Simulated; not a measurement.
# Molecular dynamics of MgH2Se2O6

Input:

```yaml
accuracy: low
crystal:
  lattice:
    - [5.57, 0.0, 0.0]
    - [0.0, 5.231, 0.0]
    - [-5.420859, 0.0, 9.089777]
  atoms:
    - { symbol: Mg, position: [0.0, 0.0, 0.0] }
    - { symbol: Mg, position: [0.0, 0.5, 0.5] }
    - { symbol: H, position: [0.687, 0.425, 0.962] }
    - { symbol: H, position: [0.313, 0.925, 0.538] }
    - { symbol: H, position: [0.313, 0.575, 0.038] }
    - { symbol: H, position: [0.687, 0.075, 0.462] }
    - { symbol: Se, position: [0.32528, 0.18155, 0.83453] }
    - { symbol: Se, position: [0.67472, 0.68155, 0.66547] }
    - { symbol: Se, position: [0.67472, 0.81845, 0.16547] }
    - { symbol: Se, position: [0.32528, 0.31845, 0.33453] }
    - { symbol: O, position: [0.17785, 0.4209, 0.71835] }
    - { symbol: O, position: [0.82215, 0.9209, 0.78165] }
    - { symbol: O, position: [0.82215, 0.5791, 0.28165] }
    - { symbol: O, position: [0.17785, 0.0791, 0.21835] }
    - { symbol: O, position: [0.25289, 0.2497, 0.96769] }
    - { symbol: O, position: [0.74711, 0.7497, 0.53231] }
    - { symbol: O, position: [0.74711, 0.7503, 0.03231] }
    - { symbol: O, position: [0.25289, 0.2503, 0.46769] }
    - { symbol: O, position: [0.68237, 0.2828, 0.93227] }
    - { symbol: O, position: [0.31763, 0.7828, 0.56773] }
    - { symbol: O, position: [0.31763, 0.7172, 0.06773] }
    - { symbol: O, position: [0.68237, 0.2172, 0.43227] }
basis:
  ecutwfc: 420.0
kpoints:
  mp_grid: { grid: [2, 2, 1] }
hamiltonian:
  xc: pbe
  dispersion: d3bj
scf:
  occupations: { method: fermi_dirac, width: 0.05 }
  lower_state_search: "off"
md:
  timestep: 0.5
  n_steps: 400
  ensemble: nvt_nose_hoover
  temperature: 500.0
  initial_velocities: maxwell_boltzmann
  seed: 279443
  nose_hoover: { tau: 50.0, chain_length: 3 }
```

Launched with:

```bash
$ dft run input.yaml --threads 1 --pin off --max-ram 3072MiB --backend cpu --events-out ev --progress --plain --runs-dir out
```

It starts from an unrelaxed structure (largest force component 14.55 eV/Å).

Output, in part (step lines):

```
md step     0: t =     0.00 fs  T =   500.0 K  F+E_penalty+E_count = -32591.80599922 eV  E_kin = 1.357230 eV  conserved = -32590.44876923 eV  (9 SCF iters)
md step     1: t =     0.50 fs  T =   838.7 K  F+E_penalty+E_count = -32592.81127951 eV  E_kin = 2.276494 eV  conserved = -32590.53474689 eV  (9 SCF iters)
md step     2: t =     1.00 fs  T =  1580.7 K  F+E_penalty+E_count = -32594.93924767 eV  E_kin = 4.290714 eV  conserved = -32590.64785707 eV  (9 SCF iters)
md step   400: t =   200.00 fs  T =   488.5 K  F+E_penalty+E_count = -32596.08068878 eV  E_kin = 1.326068 eV  conserved = -32590.57257893 eV  (8 SCF iters)
[... lines left out ...]
```

The steps, from the saved trajectory:

```csv
time (fs),T (K),potential energy less start (eV),conserved less start (meV/atom)
0.0,500,0.000,0.00
6.5,1740,-3.698,-6.36
13.0,1216,-2.601,-4.79
19.5,1123,-2.750,-6.56
26.0,942,-2.538,-5.31
32.5,1109,-3.202,-5.41
39.0,982,-3.113,-6.31
45.5,781,-2.749,-5.20
52.0,466,-2.069,-5.26
58.5,778,-3.059,-5.45
65.0,781,-3.277,-5.60
71.5,500,-2.685,-5.36
78.0,736,-3.500,-5.59
84.5,447,-2.851,-5.45
91.0,557,-3.271,-5.69
97.5,560,-3.377,-5.63
104.0,822,-4.213,-5.59
110.5,610,-3.797,-5.63
117.0,368,-3.235,-5.56
123.5,447,-3.514,-5.61
130.0,626,-4.074,-5.60
136.5,563,-4.001,-5.66
143.0,498,-3.899,-5.56
149.5,423,-3.765,-5.58
156.0,476,-3.965,-5.60
162.5,504,-4.099,-5.58
169.0,527,-4.222,-5.56
175.5,477,-4.150,-5.69
182.0,301,-3.709,-5.60
188.5,348,-3.860,-5.58
195.0,465,-4.195,-5.62
```

The run went to its last step. The conserved energy wandered by up to 9.3 meV per atom (net -5.6 meV per atom), which is poor conservation. A run of 0.2 ps of so small a system gives no equilibrium averages. Limits of this set-up: coarse k mesh, low accuracy level.

Mean squared displacements from the first frame to the last, about the centre of mass: Mg 0.01 Å², H 0.10 Å², Se 0.02 Å², O 0.04 Å².

Last frame:

```xyz
22
Lattice="5.5700 0.0000 0.0000 0.0000 5.2310 0.0000 -5.4209 0.0000 9.0898" Properties=species:S:1:pos:R:3
Mg -0.058 0.032 -0.082
Mg -2.668 2.566 4.523
H -1.475 2.498 8.647
H -1.355 5.044 4.923
H 1.354 2.696 0.531
H 1.372 0.151 4.094
Se -2.759 0.847 7.564
Se 0.233 3.477 6.096
Se 2.946 4.365 1.622
Se -0.081 1.810 3.030
O -3.125 2.014 6.467
O 0.450 4.846 6.975
O 3.198 2.927 2.469
O -0.342 0.504 2.023
O -3.794 1.382 8.886
O 1.161 3.729 4.728
O 3.909 3.984 0.228
O -0.984 1.375 4.388
O -1.179 1.573 8.274
O -1.446 4.056 5.154
O 1.365 3.761 0.692
O 1.529 1.089 3.760
```

Time of the run: 9.5 min on 1 thread of AMD EPYC 9R45 96-Core Processor (Zen 5), on a shared host, peak memory 0.66 GiB.
